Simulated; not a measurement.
# GaP: tests of the settings

Aim, for GaP: test the fraction of exact exchange in HSE06, then see how the k mesh of HSE06 moves the results.

Method: DFT PBE, scalar-relativistic, plane waves, PAW for the base; runs at other levels say so in their headings and inputs, in the unnamed code.

### Step 1. Starting point

It takes space group R-3m (No. 166, trigonal). The conventional cell has a = 3.886 Å, b = 3.886 Å, c = 19.292 Å, α = 90.00°, β = 90.00°, γ = 120.00°. Ga (site symmetry 3m) is surrounded by 3 P at 2.40 Å and 1 Ga at 2.49 Å. P (site symmetry 3m) has 1 P at 2.21 Å and 3 Ga at 2.40 Å as nearest neighbours.

Coordinates:

```xyz
4
Lattice="1.9430 1.1218 6.4308 -1.9430 1.1218 6.4308 0.0000 -2.2436 6.4308" Properties=species:S:1:pos:R:3 pbc="T T T"
Ga    0.0000    0.0000    8.3994
Ga    0.0000    0.0000   10.8930
P     0.0000    0.0000    1.1072
P     0.0000    0.0000   18.1853
```

Source of the structure: the Materials Project (structure only). It is taken as it stands there.

### Step 2. The base run, which the others are set against

input.yaml

```yaml
crystal:
  lattice:
    - [1.9430151755, 1.1218003346, 6.4308101003]
    - [-1.9430151755, 1.1218003346, 6.4308101003]
    - [0.0, -2.2436006692, 6.4308101003]
  atoms:
    - { symbol: Ga, position: [0.435372, 0.435372, 0.435372] }
    - { symbol: Ga, position: [0.564628, 0.564628, 0.564628] }
    - { symbol: P, position: [0.057389, 0.057389, 0.057389] }
    - { symbol: P, position: [0.942611, 0.942611, 0.942611] }
basis:
  ecutwfc: 420
kpoints:
  mp_grid: { grid: [12, 12, 12] }
hamiltonian:
  xc: pbe
scf:
  occupations: { method: gaussian, width: 0.02 }
output:
  forces: true
  stress: true
  eigenvalues: true
  populations: true
  write_density: true
  write_potential: true
  elf: true
  volumetric_format: npy
```


### Step 3. Fraction of exact exchange in HSE06 set to 0.05

input.yaml, as its differences from that of step 2:

```diff
@@ -13,5 +13,5 @@
 kpoints:
-  mp_grid: { grid: [12, 12, 12] }
+  mp_grid: { grid: [6, 6, 6] }
 hamiltonian:
-  xc: pbe
+  xc: { preset: hse06, exx: 0.05 }
 scf:
@@ -22,6 +22 @@
   eigenvalues: true
-  populations: true
-  write_density: true
-  write_potential: true
-  elf: true
-  volumetric_format: npy
```

The run is started by

```
dft run input.yaml --threads 1 --pin off --max-ram 2560MiB --backend cpu --events-out ev --progress --plain --runs-dir out
```

The program printed, shortened:

```text
Warning: output.stress: scf.convergence.dr2_threshold = 1e-7 eV (the SCF's general default) is looser than the 4e-10 eV advised for a printed stress (1e-10 eV for each atom of the cell: 4). What an SCF threshold leaves in a stress goes as its square root, and in the free energy as the [...]
Warning: output.stress: scf.exx.energy_threshold = 1e-6 eV is looser than the 4e-8 eV advised for a stress under a hybrid functional (1e-8 eV for each atom of the cell: 4). Every SCF of the exchange loop can meet its threshold on dr2 while the loop round them stops early: no threshold on [...]
Warning: RAYON_NUM_THREADS=1 ignored (pool sized by the plan → 1); use --threads N
[...]
Pseudopotentials: kind: paw
Pseudopotential: Ga, paw, valence charge 13, recommended cutoff 420 eV (normal), Ga.paw
Pseudopotential: P, paw, valence charge 5, recommended cutoff 420 eV (normal), P.paw
Functional definition: unnamed
[...]
Crystal: 4 atoms, lattice volume = 84.102 Å³
[...]
hybrid outer 2: dexx = +2.344e-9 eV, tail = 3.41e-9 eV, Δε = 1.21e-4 eV (about 1.10e-5 eV left of the loop's levels), ΔF = 6.34e-4 eV/Å (tail 1.88e-4)
hybrid SCF converged: 2 outer / 8 inner (+4 warm-up), last move |dexx| = 2.34e-9 eV, tail = 3.41e-9 eV
Stability not checked: this state was not tested for a lower state beside it, because the functional holds exact exchange (a hybrid, or Hartree-Fock), whose exchange loop this test does not read (fock_operator; see scf.lower_state_search)
Free energy (F): -9078.956434 eV
Frozen-core exchange: fock
[...]
E sigma→0 (E₀):  -9078.956434 eV
Fermi energy:    7.360805 eV
[...]
--- Forces (eV/Å), atoms counted from 1 ---
  atom   1  Ga     0.00000000     0.00000000     0.03963306
  atom   2  Ga     0.00000000    -0.00000000    -0.03963306
  atom   3  P     -0.00000000     0.00000000     0.03264694
  atom   4  P      0.00000000    -0.00000000    -0.03264694
[...]
--- Stress (GPa, compression-positive) ---
       -0.361948       0.000000       0.000000
        0.000000      -0.361948       0.000000
        0.000000       0.000000      -0.284321
  P = ⅓ Tr σ = -0.3361 GPa (-3.361 kbar)
--- Band table (eV; the first three rows and the last of 32) ---
[... band rows left out ...]
[...]
```

Wall time 87 s (1 thread of Intel Xeon 6975P-C (Granite Rapids), shared host); peak memory 2.3 GiB.

Read-out: -2269.7391 eV/atom at zero smearing, pressure -0.34 GPa, largest force 0.040 eV/Å and a gap of 0.95 eV on the mesh.

### Step 4. Fraction of exact exchange in HSE06: 0.25

input.yaml, as its differences from that of step 3:

```diff
@@ -15,3 +15,3 @@
 hamiltonian:
-  xc: { preset: hse06, exx: 0.05 }
+  xc: { preset: hse06, exx: 0.25 }
 scf:
```

The run is started by

```
dft run input.yaml --threads 1 --pin off --max-ram 2560MiB --backend cpu --events-out ev --progress --plain --runs-dir out
```

The program printed:

```text
Warning: output.stress: scf.convergence.dr2_threshold = 1e-7 eV (the SCF's general default) is looser than the 4e-10 eV advised for a printed stress (1e-10 eV for each atom of the cell: 4). What an SCF threshold leaves in a stress goes as its square root, and in the free energy as the threshold itself, and one threshold admits the most on a small cell: of the crystals measured, under no hybrid functional and no lock of the moments, on runs that ended without the residual-converged pass, on stresses that held no estimate of that error, the worst erred by over 100 MPa in a component at 1e-7 eV an atom and by under 5 at 1e-10. Set scf.convergence.dr2_threshold to 4e-10 eV or tighter. The threshold is an SCF's pass mark: one that does not reach it within its budget of iterations ends unconverged, or closes short of it on a stop that the run arms, and scf.convergence.dr2_threshold's page says what that costs each kind of run
Warning: output.stress: scf.exx.energy_threshold = 1e-6 eV is looser than the 4e-8 eV advised for a stress under a hybrid functional (1e-8 eV for each atom of the cell: 4). Every SCF of the exchange loop can meet its threshold on dr2 while the loop round them stops early: no threshold on dr2 bounds what that leaves in the stress. Set scf.exx.energy_threshold to 4e-8 eV or tighter. The threshold is the loop's pass mark: a loop that does not reach it within its budget of cycles ends unconverged, and scf.exx.energy_threshold's page has the law
Warning: RAYON_NUM_THREADS=1 ignored (pool sized by the plan → 1); use --threads N
basis.fft_grid_basis auto: the FFT boxes are laid along the combinations [[1, 0, -1], [0, 1, -1], [0, 0, 1]] of the cell's own vectors, 3.886, 3.886 and 6.811 Å long. The dense box has 27×27×48 points. Along the cell's own vectors, as sized, it would have 48×48×48, 3.16 times as many. Of the 12 symmetry operations that the crystal satisfies within crystal.symmetry.tolerance (time reversal apart; of a slab, those that keep its plane) the dense box along the cell's own vectors carries 12, and the one as laid loses 8 of those. basis.fft_grid_basis: typed keeps the cell's own vectors: state it where this run's energies or levels are differenced outside the engine with another run's, or held beside a run that keeps those vectors.
Engine: dft, x86_64-unknown-linux-gnu
[... 4 set-up lines as earlier in the session ...]
  parameter a_1 = 0.25
  parameter omega_1 = 0.20786987370883472/angstrom
  exchange = pbe_x + (-a_1)*pbe_x_sr(omega_1) + a_1*exact_x_sr(omega_1)
  correlation = pbe_c
Crystal: 4 atoms, lattice volume = 84.102 Å³
Basis set: ecut = 420 eV, 1677 PW (Γ), FFT grids on a1−a3, a2−a3, a3, exchange–correlation on 54×54×96 points (8 copies of the dense FFT grid, shifted against one another)
Bands: 22, of which v1, the nominal top of the filled ones, is band 18 counted from 1 (17 counted from 0)
Symmetry: 12 space group operations
Space group: R-3m (ITA 166), of the structure as read, at distance tolerance 4.4e-5 Å
k-points: 32 of 216
Non-local potential: Ga, projectors of the file, l = 0: 2, l = 1: 2, l = 2: 3, l = 3: 1
Non-local potential: P, projectors of the file, l = 0: 2, l = 1: 2, l = 2: 2
PAW form: soft (Blöchl's): semilocal exchange-correlation on the pseudo side does not see the compensation charge
PAW frozen core: Ga, regenerated for the run's functional, and the local potential with it (the file was generated under x = pbe(κ = 0.804, μ = 0.2195149727645171), c = pbe(β = 0.06672455060314922))
PAW frozen core: P, regenerated for the run's functional, and the local potential with it (the file was generated under x = pbe(κ = 0.804, μ = 0.2195149727645171), c = pbe(β = 0.06672455060314922))
PAW one-centre angular grid: Ga, 590 points (default); XC on 64 Gauss nodes
PAW one-centre angular grid: P, 110 points (default); XC on 64 Gauss nodes
Initial density: superposition of atomic densities (neutral atoms: chi_scale 0, normalization atom), corrected by the library's trained network
Initial wavefunctions: pseudopotential atomic-orbital guess
Functional: x = pbe(κ = 0.804, μ = 0.2195149727645171), c = pbe(β = 0.06672455060314922), warm-up for x = pbe(κ = 0.804, μ = 0.2195149727645171) + 0.25 (exact − pbe) at short range (hse, ω = 0.20786987370883472 Å⁻¹), c = pbe(β = 0.06672455060314922); HSE06 as pw.x's `hse` composes it (authors' and Libxc's form: `xc: wpbeh`)
SCF iter   1: F=—  HF=-9078.582733 eV  |F-HF|=—  |Δ(HF+E_count)|=         —  Δρ=2.70e-3  dr2=2.15e-2  ethr=1.77e-3  ⟨swp⟩=8.5  Hψ=3138  notcnv=0
preconditioner: auto → none  [insulator: Δε(μ)=0.793 eV  Ē_g=13.639 eV  σ=0.020 eV  W_gap=1.00  n_scr=22 (ndim 8)  ℏωp=24.3 eV  f_vac=0.016  D(μ)=0.00/eV (n_scr^D=0)]
SCF iter   2: F=—  HF=-9078.582216 eV  |F-HF|=—  |Δ(HF+E_count)|=   5.18e-4  Δρ=1.94e-3  dr2=1.59e-2  ethr=5.99e-5  ⟨swp⟩=5.3  Hψ=2103  notcnv=0  defer=23
iter 3 solved again at ethr=4.08e-7 eV; its pass at ethr=4.43e-5 eV (dr2=1.47e-4 eV) is discarded
SCF iter   3: F=—  HF=-9078.578466 eV  |F-HF|=—  |Δ(HF+E_count)|=   3.75e-3  Δρ=4.59e-4  dr2=1.48e-4  ethr=4.08e-7  ⟨swp⟩=4.1  Hψ=3951  notcnv=0  defer=2
SCF iter   4: F=-9078.578651 eV  HF=-9078.578620 eV  |F-HF|=3.08e-5  |Δ(HF+E_count)|=   1.54e-4  Δρ=1.57e-4  dr2=1.37e-5  ethr=4.08e-7  ⟨swp⟩=3.1  Hψ=1537  notcnv=0  defer=2
SCF 1 stopped early in 4 iterations: F = -9078.578651 eV  dr2 = 1.37e-5
Initial density: handed on by an earlier stage of this run
Initial wavefunctions: those handed on with the density
Functional: x = pbe(κ = 0.804, μ = 0.2195149727645171) + 0.25 (exact − pbe) at short range (hse, ω = 0.20786987370883472 Å⁻¹), c = pbe(β = 0.06672455060314922); HSE06 as pw.x's `hse` composes it (authors' and Libxc's form: `xc: wpbeh`)
Exchange kernel: α = 0.2500, screened, ω = 0.2079 Å⁻¹, Wigner–Seitz truncation, v(0) = 1046.7011 eV·Å³, q-mesh 6×6×6, nearest image of the exchange supercell L = 23.32 Å, pair-density grid 24×24×45, without the augmentation charges, whose exchange is taken in its separable form by FFT convolution over the k-point mesh (the finest that the files' search goes to), smooth part of the exact exchange by density-matrix convolution
Frozen-core exchange: fock
SCF iter   1: F=—  HF=-9080.604470 eV  |F-HF|=—  |Δ(HF+E_count)|=         —  Δρ=1.27e-2  dr2=5.74e-2  ethr=3.82e-7  ⟨swp⟩=9.4  Hψ=4069  notcnv=0
preconditioner: auto → none  [insulator: Δε(μ)=1.425 eV  Ē_g=16.266 eV  σ=0.020 eV  W_gap=1.00  n_scr=22 (ndim 8)  ℏωp=24.3 eV  f_vac=0.011  D(μ)=0.00/eV (n_scr^D=0)]
SCF iter   2: F=—  HF=-9080.576019 eV  |F-HF|=—  |Δ(HF+E_count)|=   2.85e-2  Δρ=2.48e-3  dr2=6.26e-3  ethr=3.82e-7  ⟨swp⟩=5.0  Hψ=3203  notcnv=0
SCF iter   3: F=—  HF=-9080.590328 eV  |F-HF|=—  |Δ(HF+E_count)|=   1.43e-2  Δρ=3.19e-3  dr2=3.20e-3  ethr=3.82e-7  ⟨swp⟩=5.0  Hψ=2860  notcnv=0
SCF iter   4: F=—  HF=-9080.590014 eV  |F-HF|=—  |Δ(HF+E_count)|=   3.13e-4  Δρ=1.21e-3  dr2=6.18e-4  ethr=3.82e-7  ⟨swp⟩=4.0  Hψ=2286  notcnv=0
SCF iter   5: F=—  HF=-9080.590044 eV  |F-HF|=—  |Δ(HF+E_count)|=   2.97e-5  Δρ=1.15e-4  dr2=8.54e-5  ethr=3.82e-7  ⟨swp⟩=3.0  Hψ=1476  notcnv=0
SCF iter   6: F=—  HF=-9080.590613 eV  |F-HF|=—  |Δ(HF+E_count)|=   5.69e-4  Δρ=2.52e-4  dr2=3.61e-5  ethr=1.15e-7  ⟨swp⟩=4.1  Hψ=2441  notcnv=0
SCF iter   7: F=-9080.590591 eV  HF=-9080.590591 eV  |F-HF|=4.93e-7  |Δ(HF+E_count)|=   2.12e-5  Δρ=2.55e-5  dr2=1.32e-6  ethr=9.84e-8  ⟨swp⟩=3.8  Hψ=1791  notcnv=0
SCF 2 stopped early in 7 iterations: F = -9080.590591 eV  dr2 = 1.32e-6
  Residual-converged pass: ⟨swp⟩=4.1  Hψ=2081  notcnv=0  max |occ|·‖R‖ = 6.7e-6 eV (tolerance 6.7e-6 eV)  dr2=1.37e-6  dr2_onsite=3.28e-8  max |Δocc| = 0.0e0
hybrid outer 1: dexx = +1.869e-2 eV, tail = 5.26e-5 eV
Exchange kernel: α = 0.2500, screened, ω = 0.2079 Å⁻¹, Wigner–Seitz truncation, v(0) = 1046.7011 eV·Å³, q-mesh 6×6×6, nearest image of the exchange supercell L = 23.32 Å, pair-density grid 24×24×45, without the augmentation charges, whose exchange is taken in its separable form by FFT convolution over the k-point mesh (the finest that the files' search goes to), smooth part of the exact exchange by density-matrix convolution
Frozen-core exchange: fock
SCF iter   1: F=—  HF=-9080.590374 eV  |F-HF|=—  |Δ(HF+E_count)|=         —  Δρ=5.44e-5  dr2=5.22e-6  ethr=7.31e-7  ⟨swp⟩=5.8  Hψ=1751  notcnv=0
preconditioner: auto → none  [insulator: Δε(μ)=1.460 eV  Ē_g=16.063 eV  σ=0.020 eV  W_gap=1.00  n_scr=22 (ndim 8)  ℏωp=24.3 eV  f_vac=0.011  D(μ)=0.00/eV (n_scr^D=0)]
SCF iter   2: F=—  HF=-9080.590373 eV  |F-HF|=—  |Δ(HF+E_count)|=   9.52e-7  Δρ=1.44e-5  dr2=3.49e-7  ethr=1.30e-8  ⟨swp⟩=3.5  Hψ=1706  notcnv=0
SCF iter   3: F=—  HF=-9080.590375 eV  |F-HF|=—  |Δ(HF+E_count)|=   1.72e-6  Δρ=1.01e-5  dr2=1.23e-7  ethr=2.99e-10  ⟨swp⟩=4.6  Hψ=2515  notcnv=0  defer=2
SCF iter   4: F=—  HF=-9080.590375 eV  |F-HF|=—  |Δ(HF+E_count)|=   2.88e-8  Δρ=1.45e-6  dr2=8.53e-9  ethr=2.99e-10  ⟨swp⟩=3.0  Hψ=1487  notcnv=0  defer=1
SCF iter   5: F=—  HF=-9080.590375 eV  |F-HF|=—  |Δ(HF+E_count)|=   5.87e-8  Δρ=2.69e-6  dr2=1.21e-8  ethr=2.90e-12  ⟨swp⟩=5.2  Hψ=2763  notcnv=0  defer=4
SCF iter   6: F=-9080.590375 eV  HF=-9080.590375 eV  |F-HF|=6.91e-10  |Δ(HF+E_count)|=   3.59e-9  Δρ=5.15e-7  dr2=1.05e-9  ethr=2.90e-12  ⟨swp⟩=4.6  Hψ=2039  notcnv=0
SCF 3 converged in 6 iterations: F = -9080.590375 eV  dr2 = 1.05e-9
  Residual-converged pass: ⟨swp⟩=3.0  Hψ=1355  notcnv=0  max |occ|·‖R‖ = 6.3e-7 eV (tolerance 6.3e-7 eV)  dr2=1.05e-9  dr2_onsite=4.04e-11  max |Δocc| = 0.0e0
hybrid outer 2: dexx = +1.982e-6 eV, tail = 2.99e-8 eV, Δε = 3.50e-3 eV (about 9.34e-5 eV left of the loop's levels), ΔF = 2.88e-3 eV/Å (tail 6.83e-4)
hybrid SCF converged: 2 outer / 13 inner (+4 warm-up), last move |dexx| = 1.98e-6 eV, tail = 2.99e-8 eV
Stability not checked: this state was not tested for a lower state beside it, because the functional holds exact exchange (a hybrid, or Hartree-Fock), whose exchange loop this test does not read (fock_operator; see scf.lower_state_search)
Free energy (F): -9080.590375 eV
Frozen-core exchange: fock
Harris-Foulkes:  -9080.590375 eV  (|F-HF|=6.91e-10)
Internal energy: -9080.590375 eV  (E = F + TS)
E sigma→0 (E₀):  -9080.590375 eV
Fermi energy:    7.280209 eV
--- Per-component energies (eV) ---
  E_band       = -200.778064
  E_kinetic    = 369.177178
  E_local      = -4524.845509  (includes V_loc(G=0)·N_el)
  E_nonlocal   = 917.487109
  E_hartree    = 2098.519590
  E_xc         = -210.879301
  E_vxc        = -191.054488  (∫ρ·V_xc dr)
  E_exx        = -112.202904  (= α·E_x^exact, valence–valence)
  E_paw        = -5057.943136  (= ΣΔE_a)
  E_vpaw       = -744.175653  (= ΣTr[D̂ρ^β])
  E_aug_tail   = -0.000214  (compensation charges beyond the density's cutoff)
  E_ewald      = -2559.976375
  E_core_change = 0.073188  (= ΣΔE_core)
  E_smearing   = -0.000000  (= −TS)
  E_closure    = -0.000000  (closes the sum)
  Σ components = -9080.590375   (vs F -9080.590375, Δ=-1.82e-12)
--- Forces (eV/Å), atoms counted from 1 ---
  atom   1  Ga     0.00000000     0.00000000    -0.00188489
  atom   2  Ga    -0.00000000    -0.00000000     0.00188489
  atom   3  P     -0.00000000     0.00000000    -0.06088110
  atom   4  P      0.00000000    -0.00000000     0.06088110
  max |Σ_I F_I| component: 6.94e-18 eV/Å
--- Stress (GPa, compression-positive) ---
       -1.759918       0.000000       0.000000
        0.000000      -1.759918       0.000000
        0.000000       0.000000      -1.812838
  P = ⅓ Tr σ = -1.7776 GPa (-17.776 kbar)
--- Band table (eV; the first three rows and the last of 32) ---
  k-point 0: bands = ["-10.7479", "-10.6367", "-10.6367", "-10.6237", "-10.6237", "-10.5680", "-10.5680", "-10.4450", "-10.4450", "-10.4139", "-7.9256", "-4.9482", "-1.2319", "4.5982", "4.5982", "6.3426", "6.5497", "6.5497", "8.4457", "9.0106", "10.1735", "11.0825"]
  k-point 1: bands = ["-10.7428", "-10.6565", "-10.6341", "-10.6335", "-10.6139", "-10.5715", "-10.5626", "-10.4518", "-10.4464", "-10.3973", "-7.6414", "-4.6706", "-1.0431", "3.0569", "4.2512", "4.4693", "5.8502", "5.9214", "9.6092", "9.8820", "10.1400", "11.8332"]
  k-point 2: bands = ["-10.7335", "-10.6941", "-10.6509", "-10.6294", "-10.5942", "-10.5795", "-10.5493", "-10.4607", "-10.4491", "-10.3708", "-6.9386", "-3.9565", "-0.9899", "1.6305", "1.8814", "3.6940", "4.6397", "5.0348", "9.1586", "10.0056", "10.7750", "12.1746"]
  k-point 31: bands = ["-10.7473", "-10.6345", "-10.6345", "-10.6259", "-10.6259", "-10.5691", "-10.5691", "-10.4437", "-10.4437", "-10.4170", "-7.6955", "-5.7193", "1.1033", "2.6062", "4.6975", "4.6975", "6.2939", "6.2939", "8.4646", "9.8215", "11.2728", "11.2728"]
```

Run time: 90 s. Hardware: 1 thread of Intel Xeon 6975P-C (Granite Rapids), shared host; peak memory 2.3 GiB.

This run gives -2270.1476 eV/atom at zero smearing, pressure -1.78 GPa, largest force 0.061 eV/Å and a gap of 1.46 eV on the mesh.

(Part 1 of 4 ends here.)
